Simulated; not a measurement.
**Ag: response to strain**

Ag is deformed so: equal xx and yy strain of -3 %. What stress and forces result, by LAPW, PAW and all-electron datasets made for the crystal?

Method: DFT LDA, scalar-relativistic.

### 1 Starting point

It takes space group Fm-3m (No. 225, cubic). The conventional cell has a = 4.086 Å, b = 4.086 Å, c = 4.086 Å, α = 90.00°, β = 90.00°, γ = 90.00°. Ag (site symmetry m-3m) has 12 Ag at 2.89 Å as nearest neighbours.

Structure file:

```xyz
1
Lattice="0.0000 2.0431 2.0431 2.0431 0.0000 2.0431 2.0431 2.0431 0.0000" Properties=species:S:1:pos:R:3 pbc="T T T"
Ag    0.0000    0.0000    0.0000
```

### 2 After the deformation

Space group Fm-3m before, I4/mmm after.

### 3 LAPW, all electrons

Contents of input.yaml:

```yaml
crystal:
  lattice:
    - [0.0, 1.981807, 2.0431]
    - [1.981807, 0.0, 2.0431]
    - [1.981807, 1.981807, 0.0]
  atoms:
    - { symbol: Ag, position: [0.0, 0.0, 0.0] }
kpoints:
  mp_grid: { grid: [15, 15, 15] }
  band_path:
    path:
      - [0.0, 0.0, 0.0]
      - [0.0, 0.5, 0.5]
      - [0.25, 0.75, 0.5]
      - [0.0, 0.5, 0.0]
      - [0.0, 0.0, 0.0]
      - [0.5, 0.5, 0.0]
      - [0.3676125, 0.6323875, 0.0]
      - [-0.3676125, 0.3676125, 0.0]
      - [0.0, 0.0, 0.0]
    npoints: 5
scf:
  occupations: { method: fermi_dirac, width: 0.05 }
hamiltonian:
  xc: lda
  pseudopotentials: { kind: all_electron, lapw: { basis_error: 0.001 } }
output:
  forces: true
  stress: true
  eigenvalues: true
```

On the command line:

```
$ dft run input.yaml --threads 1 --pin off --max-ram 3072MiB --backend cpu --events-out ev --progress --plain --runs-dir out
```

What it wrote (excerpt; [...] marks lines left out):

```text
LAPW: plane waves up to 8.222 Å⁻¹, error target 1.0e-3 eV per atom; small_component_spin mean_spin; Ag in spheres of 1.401 Å, 19 of its electrons in bands, Dirac shells []
[...]
Pseudopotentials: kind: all_electron
Pseudopotential: Ag, LAPW, valence charge 19, Koelling and Harmon's equation, gaussian nucleus
Functional definition: SPW92
[...]
Crystal: 1 atoms, lattice volume = 16.049 Å³
Basis set: ecut = 257.5814936361782 eV, 153 PW (Γ), exchange–correlation at level 2
Bands: 14, of which v1, the nominal top of the filled ones, is band 10 counted from 1 (9 counted from 0)
Symmetry: 16 space group operations
Space group: I4/mmm (ITA 139), of the structure as read, at distance tolerance 2.5e-5 Å
k-points: 288 of 3375
[...]
SCF iter   1: F=—  HF=-144524.359359 eV  |F-HF|=—  |Δ(HF+E_count)|=         —  Δρ=2.44e-2  dr2=5.52e-2  ethr=2.89e-4  ⟨swp⟩=3.0  Hψ=29732  notcnv=0
[...]
SCF iter   6: F=-144524.042647 eV  HF=-144524.042647 eV  |F-HF|=3.00e-9  |Δ(HF+E_count)|=   1.05e-6  Δρ=5.56e-6  dr2=3.18e-9  ethr=3.63e-10  ⟨swp⟩=3.0  Hψ=12339  notcnv=0
[...]
NSCF: frozen V_eff on 41 k-points
SCF converged after 6 iterations
Free energy (F): -144524.042647 eV
[...]
E sigma→0 (E₀):  -144524.041070 eV
Entropy (-TS):   -0.003155 eV (-3.155 meV/atom)
Fermi energy:    20.045385 eV
[...]
--- Forces (eV/Å), atoms counted from 1 ---
  atom   1  Ag    -0.00000000     0.00000000    -0.00000000
[...]
--- Stress (GPa, compression-positive) ---
        0.072976       0.000000       0.000000
        0.000000       0.072976      -0.000000
        0.000000      -0.000000      -1.204482
  P = ⅓ Tr σ = -0.3528 GPa (-3.528 kbar)
--- Band table (eV; the first three rows and the last of 288) ---
  k-point 0: bands = ["-71.9866", "-35.4265", "-35.4245", "-35.4245", "11.5805", "14.7714", "14.9913", "14.9913", "15.9738", "16.2044", "35.9036", "39.4239", "39.8946", "39.8946"]
[...]
```

Wall time 18 s (1 thread of Intel Xeon Platinum 8488C (Sapphire Rapids), shared host); peak memory 0.45 GiB.

Read from it: pressure -0.35 GPa; no gap.

### 4 Frozen-core PAW

Contents of input.yaml:

```yaml
crystal:
  lattice:
    - [0.0, 1.981807, 2.0431]
    - [1.981807, 0.0, 2.0431]
    - [1.981807, 1.981807, 0.0]
  atoms:
    - { symbol: Ag, position: [0.0, 0.0, 0.0] }
kpoints:
  mp_grid: { grid: [15, 15, 15] }
scf:
  occupations: { method: fermi_dirac, width: 0.05 }
hamiltonian:
  xc: lda
  pseudopotentials: { kind: paw }
output:
  forces: true
  stress: true
  eigenvalues: true
  efg: { contact_densities: true }
```

On the command line:

```
$ dft run input.yaml --threads 1 --pin off --max-ram 3072MiB --backend cpu --events-out ev --progress --plain --runs-dir out
```

What it wrote (excerpt; [...] marks lines left out):

```text
Ag: output.efg is read without spin–orbit coupling, which moves field gradients at and beside such atoms by some per cent and up to a factor of two; PAW files take it under magnetization.noncollinear and magnetization.spin_orbit
[...]
Pseudopotentials: kind: paw
Pseudopotential: Ag, paw, valence charge 19, recommended cutoff 420 eV (normal)
Functional definition: SPW92
[...]
Crystal: 1 atoms, lattice volume = 16.049 Å³
Basis set: ecut = 420 eV, 331 PW (Γ)
Bands: 14, of which v1, the nominal top of the filled ones, is band 10 counted from 1 (9 counted from 0)
Symmetry: 16 space group operations
Space group: I4/mmm (ITA 139), of the structure as read, at distance tolerance 2.5e-5 Å
k-points: 288 of 3375
[...]
SCF iter   1: F=—  HF=-7458.159272 eV  |F-HF|=—  |Δ(HF+E_count)|=         —  Δρ=1.42e-2  dr2=2.69e-2  ethr=1.77e-3  ⟨swp⟩=4.6  Hψ=20452  notcnv=0
[...]
SCF converged after 6 iterations
Free energy (F): -7458.150465 eV
[...]
E sigma→0 (E₀):  -7458.148889 eV
Entropy (-TS):   -0.003152 eV (-3.152 meV/atom)
Fermi energy:    18.513426 eV
[...]
--- Forces (eV/Å), atoms counted from 1 ---
  atom   1  Ag    -0.00000000     0.00000000    -0.00000000
[...]
--- Stress (GPa, compression-positive) ---
        0.063040       0.000000       0.000000
        0.000000       0.063040       0.000000
        0.000000       0.000000      -1.207282
  P = ⅓ Tr σ = -0.3604 GPa (-3.604 kbar)
--- PAW observables at the nuclei: V_zz in 10²¹ V/m², potentials from the cell's mean, atoms counted from 1 ---
  atom   1  Ag V_zz =    +0.049067   η = 0.0000   by run symmetry: allowed
            electrostatic potential = -7484.286703 V   contact ρ = 944555.941026 e/Å³
--- Band table (eV; the first three rows and the last of 288) ---
  k-point 0: bands = ["-73.5439", "-36.9779", "-36.9761", "-36.9761", "10.0494", "13.2413", "13.4611", "13.4611", "14.4428", "14.6729", "34.3822", "37.9053", "38.3777", "38.3777"]
[...]
```

It took 4.2 s on 1 thread of Intel Xeon Platinum 8488C (Sapphire Rapids), shared host; peak memory 0.43 GiB.

This run gives: pressure -0.36 GPa; no gap; Vzz Ag 0.05 (η = 0.00) (10²¹ V/m²).

### 5 Datasets made for this crystal

Edit input.yaml of step 4 so:

```diff
@@ -13,3 +13,3 @@
   xc: lda
-  pseudopotentials: { kind: paw }
+  pseudopotentials: { kind: all_electron, datasets: crystal }
 output:
```

On the command line:

```
$ dft run input.yaml --threads 1 --pin off --max-ram 3072MiB --backend cpu --events-out ev --progress --plain --runs-dir out
```

What it wrote (excerpt; [...] marks lines left out):

```text
[...]
Ag: output.efg is read without spin–orbit coupling, which moves field gradients at and beside such atoms by some per cent and up to a factor of two; PAW files take it under magnetization.noncollinear and magnetization.spin_orbit
[...]
Pseudopotentials: kind: all_electron
Pseudopotential: Ag, paw, valence charge 19, recommended cutoff 260 eV (normal), Koelling and Harmon's equation, gaussian nucleus
Functional definition: SPW92
[...]
Crystal: 1 atoms, lattice volume = 16.049 Å³
Basis set: ecut = 260 eV, 169 PW (Γ)
Bands: 10, of which v1, the nominal top of the filled ones, is band 6 counted from 1 (5 counted from 0)
Symmetry: 16 space group operations
Space group: I4/mmm (ITA 139), of the structure as read, at distance tolerance 2.5e-5 Å
k-points: 288 of 3375
[...]
Fermi energy:    20.045360 eV
[...]
  The terms above E_closure are by the made datasets' own strengths, without shells solved beside the bands.
--- Forces (eV/Å), atoms counted from 1 ---
  atom   1  Ag     0.00000000     0.00000000     0.00000000
[...]
--- Stress (GPa, compression-positive) ---
        0.070811       0.000000       0.000000
        0.000000       0.070811       0.000000
        0.000000       0.000000      -1.206279
  P = ⅓ Tr σ = -0.3549 GPa (-3.549 kbar)
  It holds what live shells' own plane waves past their cutoff add
--- PAW observables at the nuclei: V_zz in 10²¹ V/m², potentials from the cell's mean, atoms counted from 1 ---
  atom   1  Ag V_zz =    +0.053303   η = 0.0000   by run symmetry: allowed
            electrostatic potential = -7480.175240 V   contact ρ = 944536.987593 e/Å³
--- Band table (eV; the first three rows and the last of 288) ---
  k-point 0: bands = ["11.5805", "14.7715", "14.9913", "14.9913", "15.9737", "16.2042", "35.9038", "39.4240"]
[...]
```

It took 11 s on 1 thread of Intel Xeon Platinum 8488C (Sapphire Rapids), shared host; peak memory 0.51 GiB.

Result: pressure -0.35 GPa; no gap; Vzz Ag 0.05 (η = 0.00) (10²¹ V/m²).

### 6 Stress and forces compared

Stress (GPa, compression positive):

| method | xx | yy | zz | yz | xz | xy |
| --- | --- | --- | --- | --- | --- | --- |
| LAPW | 0.07 | 0.07 | -1.20 | 0.00 | 0.00 | 0.00 |
| PAW | 0.06 | 0.06 | -1.21 | 0.00 | 0.00 | 0.00 |
| crystal datasets | 0.07 | 0.07 | -1.21 | 0.00 | 0.00 | 0.00 |

| method | pressure (GPa) | Vzz Ag (10²¹ V/m²) | SCF cycles, all passes |
| --- | --- | --- | --- |
| LAPW | -0.35 | – | 6 |
| PAW | -0.36 | 0.05 | 6 |
| crystal datasets | -0.35 | 0.05 | 8 |

### 7 Summary of results

| quantity | value |
| --- | --- |
| pressure | LAPW -0.35, PAW -0.36, crystal datasets -0.35 GPa |
| largest shear or deviatoric stress (LAPW) | 0.85 GPa |

**Reading.** The largest part of the stress beyond the pressure is 0.85 GPa in size, in the zz component. No run of the undeformed cell stands beside it, so the pressure holds what the given cell had before the change. PAW: stress within 0.01 GPa of LAPW. Crystal datasets: stress within 0.01 GPa of LAPW.
